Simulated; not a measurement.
**HfN: stress in a strained cell**

HfN is deformed so: equal xx and yy strain of -2 %. What stress and forces result, by LAPW, PAW and all-electron datasets made for the crystal?

Computed with an electronic-structure code (DFT LDA, scalar-relativistic, unless a step's input says otherwise).

**1. The system as given**

It takes space group Fm-3m (No. 225, cubic). The conventional cell has a = 4.518 Å, b = 4.518 Å, c = 4.518 Å, α = 90.00°, β = 90.00°, γ = 90.00°. Around Hf (site symmetry m-3m) lie 6 N at 2.26 Å. N (site symmetry m-3m) is surrounded by 6 Hf at 2.26 Å.

As a file:

```
Hf N
1.0
     0.00000    2.25900    2.25900
     2.25900    0.00000    2.25900
     2.25900    2.25900    0.00000
Hf N
1 1
Direct
  0.00000 0.00000 0.00000
  0.50000 0.50000 0.50000
```

Atoms are numbered in the order of the input: Hf1, N2.

**2. The deformed structure**

Space group Fm-3m before, I4/mmm after.

**3. LAPW, all electrons**

File input.yaml:

```yaml
crystal:
  lattice:
    - [0.0, 2.21382, 2.259]
    - [2.21382, 0.0, 2.259]
    - [2.21382, 2.21382, 0.0]
  atoms:
    - { symbol: Hf, position: [0.0, 0.0, 0.0] }
    - { symbol: "N", position: [0.5, 0.5, 0.5] }
kpoints:
  mp_grid: { grid: [10, 10, 10] }
  band_path:
    path:
      - [0.0, 0.0, 0.0]
      - [0.0, 0.5, 0.5]
      - [0.25, 0.75, 0.5]
      - [0.0, 0.5, 0.0]
      - [0.0, 0.0, 0.0]
      - [0.5, 0.5, 0.0]
      - [0.37005, 0.62995, 0.0]
      - [-0.37005, 0.37005, 0.0]
      - [0.0, 0.0, 0.0]
    npoints: 5
scf:
  occupations: { method: fermi_dirac, width: 0.03 }
hamiltonian:
  xc: lda
  pseudopotentials: { kind: all_electron, lapw: { basis_error: 0.001 } }
output:
  forces: true
  stress: true
  eigenvalues: true
```

Started as:

```bash
$ dft run input.yaml --threads 1 --pin off --max-ram 3072MiB --backend cpu --events-out ev --progress --plain --runs-dir out
```

Standard output (excerpt; [...] marks lines left out):

```text
LAPW: plane waves up to 9.696 Å⁻¹, error target 1.0e-3 eV per atom; small_component_spin mean_spin; N in spheres of 0.933 Å, 7 of its electrons in bands, Dirac shells []; Hf in spheres of 1.281 Å, 42 of its electrons in bands, Dirac shells []
[...]
Pseudopotentials: kind: all_electron
Pseudopotential: Hf, LAPW, valence charge 42, Koelling and Harmon's equation, gaussian nucleus
Pseudopotential: N, LAPW, valence charge 7, Koelling and Harmon's equation, gaussian nucleus
Functional definition: SPW92
[...]
Crystal: 2 atoms, lattice volume = 22.143 Å³
Basis set: ecut = 358.1500278401072 eV, 331 PW (Γ), exchange–correlation at level 2
Bands: 30, of which v1, the nominal top of the filled ones, is band 25 counted from 1 (24 counted from 0)
Symmetry: 16 space group operations
Space group: I4/mmm (ITA 139), of the structure as read, at distance tolerance 2.8e-5 Å
k-points: 102 of 1000
[...]
SCF iter   1: F=—  HF=-411491.845554 eV  |F-HF|=—  |Δ(HF+E_count)|=         —  Δρ=1.29e-1  dr2=4.67e0  ethr=9.54e-3  ⟨swp⟩=2.0  Hψ=19138  notcnv=0
[...]
the basis was enlarged: its passes take 170.6 KiB over the memory plan, 1 of 1 planned eigensolver slots
[...]
SCF iter  10: F=-411489.866262 eV  HF=-411489.866262 eV  |F-HF|=3.95e-8  |Δ(HF+E_count)|=   5.47e-8  Δρ=9.95e-6  dr2=2.28e-8  ethr=5.17e-10  ⟨swp⟩=2.0  Hψ=9131  notcnv=0
[...]
NSCF: frozen V_eff on 41 k-points
SCF converged after 10 iterations
Free energy (F): -411489.866262 eV
[...]
E sigma→0 (E₀):  -411489.865383 eV
Entropy (-TS):   -0.001757 eV (-0.878 meV/atom)
Fermi energy:    24.882967 eV
[...]
--- Forces (eV/Å), atoms counted from 1 ---
  atom   1  Hf     0.00000000     0.00000000    -0.00000000
  atom   2  N     -0.00000000    -0.00000000     0.00000000
[...]
--- Stress (GPa, compression-positive) ---
        5.916079       0.000000      -0.000000
        0.000000       5.916079      -0.000000
       -0.000000      -0.000000      -4.156964
  P = ⅓ Tr σ = 2.5584 GPa (25.584 kbar)
--- Band table (eV; the first three rows and the last of 102) ---
[...]
```

Wall time 32 s (1 thread of Arm Neoverse V2, shared host); peak memory 0.47 GiB.

This run gives: pressure 2.56 GPa; no gap.

**4. Frozen-core PAW**

File input.yaml:

```yaml
crystal:
  lattice:
    - [0.0, 2.21382, 2.259]
    - [2.21382, 0.0, 2.259]
    - [2.21382, 2.21382, 0.0]
  atoms:
    - { symbol: Hf, position: [0.0, 0.0, 0.0] }
    - { symbol: "N", position: [0.5, 0.5, 0.5] }
kpoints:
  mp_grid: { grid: [10, 10, 10] }
scf:
  occupations: { method: fermi_dirac, width: 0.03 }
hamiltonian:
  xc: lda
  pseudopotentials: { kind: paw }
output:
  forces: true
  stress: true
  eigenvalues: true
  efg: { contact_densities: true }
  write_density: true
  write_potential: true
  elf: true
  volumetric_format: npy
```

Started as:

```bash
$ dft run input.yaml --threads 1 --pin off --max-ram 3072MiB --backend cpu --events-out ev --progress --plain --runs-dir out
```

Standard output (excerpt; [...] marks lines left out):

```text
Hf: output.efg is read without spin–orbit coupling, which moves field gradients at and beside such atoms by some per cent and up to a factor of two; PAW files take it under magnetization.noncollinear and magnetization.spin_orbit
[...]
Pseudopotentials: kind: paw
Pseudopotential: Hf, paw, valence charge 26, recommended cutoff 420 eV (normal)
Pseudopotential: N, paw, valence charge 5, recommended cutoff 420 eV (normal)
[... 1 set-up line as earlier in the session ...]
[...]
Crystal: 2 atoms, lattice volume = 22.143 Å³
Basis set: ecut = 420 eV, 427 PW (Γ)
Bands: 20, of which v1, the nominal top of the filled ones, is band 16 counted from 1 (15 counted from 0)
[... 2 set-up lines as earlier in the session ...]
k-points: 102 of 1000
[...]
  atom   1  Hf     0.00000000     0.00000000    -0.00000000
  atom   2  N     -0.00000000    -0.00000000    -0.00000000
[...]
--- Stress (GPa, compression-positive) ---
        5.769020       0.000000      -0.000000
        0.000000       5.769020      -0.000000
       -0.000000      -0.000000      -4.279604
  P = ⅓ Tr σ = 2.4195 GPa (24.195 kbar)
--- PAW observables at the nuclei: V_zz in 10²¹ V/m², potentials from the cell's mean, atoms counted from 1 ---
  atom   1  Hf V_zz =    +9.341931   η = 0.0000   by run symmetry: allowed
            electrostatic potential = -14188.198583 V   contact ρ = 7500139.801690 e/Å³
  atom   2  N  V_zz =    +0.718409   η = 0.0000   by run symmetry: allowed
            electrostatic potential = -529.035185 V   contact ρ = 1390.479045 e/Å³
--- Band table (eV; the first three rows and the last of 102) ---
  k-point 0: bands = ["-38.0705", "-6.4661", "-6.4505", "-6.4505", "6.9532", "11.9403", "11.9490", "11.9490", "11.9885", "12.1006", "12.1025", "12.1025", "21.4892", "21.6043", "21.6043", "23.8844", "24.1230", "24.1230", "26.0837", "26.6219"]
[...]
```

Wall time 4.9 s (1 thread of Arm Neoverse V2, shared host); peak memory 0.4 GiB.

This run gives: pressure 2.42 GPa; no gap; Vzz Hf1 9.34 (η = 0.00), N2 0.72 (η = 0.00) (10²¹ V/m²).

The fields are shown in the conventional cell of this run's space group, carried over from its grid by interpolation.

Density in a lattice plane of the grid's cell (edges 3.13 and 4.52 Å, at 0.000 of the third edge), which holds Hf and N.

Ten even steps from '0' (0.14 e/Å³) to '9' (35.50 e/Å³):
```
7641000000000146
4320000000000023
1100000000000001
0000000000000000
0000000000000000
0000000000000000
0000000000000000
0000000000000000
0000000000000000
0000000000000000
0000000000000000
0000000000000000
0000000000000000
0000000000000000
0000000000000000
0000000000000000
1100000000000001
4320000000000023
7641000000000146
9852000000000258
```
Columns run along the first of these edges and rows up along the second, over one cell in 16 and 20 even steps from the bottom left corner. Atoms in the plane (fractional): Hf at (0.00, 0.00), N at (0.00, 0.50).

ELF in the same plane.

Ten even steps from '0' (0.00) to '9' (0.85):
```
9999621111126999
9997421121124799
8764211121112467
4332111222111233
2222222222222222
6655432222234556
9988643222346889
7899863222368998
2489964212469984
0179974212479971
2489964212469984
7899863222368998
9988643222346889
6655432222234556
2222222222222222
4332111222111233
8764211121112467
9997421121124799
9999621111126999
8999731111137999
```
Columns run along the first of these edges and rows up along the second, over one cell in 16 and 20 even steps from the bottom left corner. Atoms in the plane (fractional): Hf at (0.00, 0.00), N at (0.00, 0.50).

Both are smooth fields of the valence electrons: close to the nuclei they are not physical.

Outside the cores ELF peaks at 0.81 in the shell around N, 0.7 Å from N.

**5. All-electron PAW on datasets made for the crystal**

Edit input.yaml of step 4 so:

```diff
@@ -14,3 +14,3 @@
   xc: lda
-  pseudopotentials: { kind: paw }
+  pseudopotentials: { kind: all_electron, datasets: crystal }
 output:
@@ -20,5 +20 @@
   efg: { contact_densities: true }
-  write_density: true
-  write_potential: true
-  elf: true
-  volumetric_format: npy
```

Started as:

```bash
$ dft run input.yaml --threads 1 --pin off --max-ram 3072MiB --backend cpu --events-out ev --progress --plain --runs-dir out
```

Standard output (excerpt; [...] marks lines left out):

```text
[...]
band count auto-derived: 22 (N_el = 31.0; filled up to band 16; 20 by the electrons, moments and atoms)
Hf: output.efg is read without spin–orbit coupling, which moves field gradients at and beside such atoms by some per cent and up to a factor of two; PAW files take it under magnetization.noncollinear and magnetization.spin_orbit
[...]
[... 1 set-up line as earlier in the session ...]
Pseudopotential: Hf, paw, valence charge 26, recommended cutoff 440 eV (normal), Koelling and Harmon's equation, gaussian nucleus
Pseudopotential: N, paw, valence charge 5, recommended cutoff 440 eV (normal), Koelling and Harmon's equation, gaussian nucleus
[... 1 set-up line as earlier in the session ...]
[...]
Crystal: 2 atoms, lattice volume = 22.143 Å³
Basis set: ecut = 440 eV, 475 PW (Γ)
Bands: 22, of which v1, the nominal top of the filled ones, is band 16 counted from 1 (15 counted from 0)
[... 1 set-up line as earlier in the session ...]
[...]
  atom   1  Hf     0.00000000     0.00000000     0.00000000
  atom   2  N     -0.00000000    -0.00000000     0.00000000
[...]
--- Stress (GPa, compression-positive) ---
        5.911581       0.000000      -0.000000
        0.000000       5.911581      -0.000000
       -0.000000      -0.000000      -4.158775
  P = ⅓ Tr σ = 2.5548 GPa (25.548 kbar)
--- PAW observables at the nuclei: V_zz in 10²¹ V/m², potentials from the cell's mean, atoms counted from 1 ---
  atom   1  Hf V_zz =    +9.303755   η = 0.0000   by run symmetry: allowed
            electrostatic potential = -14182.276611 V   contact ρ = 7496487.325383 e/Å³
  atom   2  N  V_zz =    +0.715515   η = 0.0000   by run symmetry: allowed
            electrostatic potential = -526.972446 V   contact ρ = 1390.734727 e/Å³
--- Band table (eV; the first three rows and the last of 102) ---
  k-point 0: bands = ["-37.6869", "-6.0848", "-6.0701", "-6.0701", "7.3297", "12.3223", "12.3301", "12.3301", "12.3703", "12.4824", "12.4843", "12.4843", "21.8669", "21.9828", "21.9828", "24.2541", "24.4932", "24.4932", "26.4549", "26.9923"]
[...]
```

It took 17 s on 1 thread of Arm Neoverse V2, shared host; peak memory 0.62 GiB.

In short: pressure 2.55 GPa; no gap; Vzz Hf1 9.30 (η = 0.00), N2 0.72 (η = 0.00) (10²¹ V/m²).

**6. Stress and forces compared**

Stress (GPa, compression positive):

| method | xx | yy | zz | yz | xz | xy |
| --- | --- | --- | --- | --- | --- | --- |
| LAPW | 5.92 | 5.92 | -4.16 | 0.00 | 0.00 | 0.00 |
| PAW | 5.77 | 5.77 | -4.28 | 0.00 | 0.00 | 0.00 |
| crystal datasets | 5.91 | 5.91 | -4.16 | 0.00 | 0.00 | 0.00 |

| method | pressure (GPa) | Vzz Hf1 (10²¹ V/m²) | Vzz N2 (10²¹ V/m²) | SCF cycles, all passes |
| --- | --- | --- | --- | --- |
| LAPW | 2.56 | – | – | 10 |
| PAW | 2.42 | 9.34 | 0.72 | 6 |
| crystal datasets | 2.55 | 9.30 | 0.72 | 10 |

**7. What came out**

| quantity | value |
| --- | --- |
| pressure | LAPW 2.56, PAW 2.42, crystal datasets 2.55 GPa |
| largest shear or deviatoric stress (LAPW) | 6.72 GPa |

**Reading.** The largest part of the stress beyond the pressure is 6.72 GPa in size, in the zz component; the atoms are carried along and not relaxed. No run of the undeformed cell stands beside it, so the pressure holds what the given cell had before the change. PAW: stress within 0.15 GPa of LAPW. Crystal datasets: stress within 0.01 GPa of LAPW. Spin-orbit coupling is left out, though the cell holds Hf; in elements this heavy it can shift bands and gaps by tenths of an eV. 
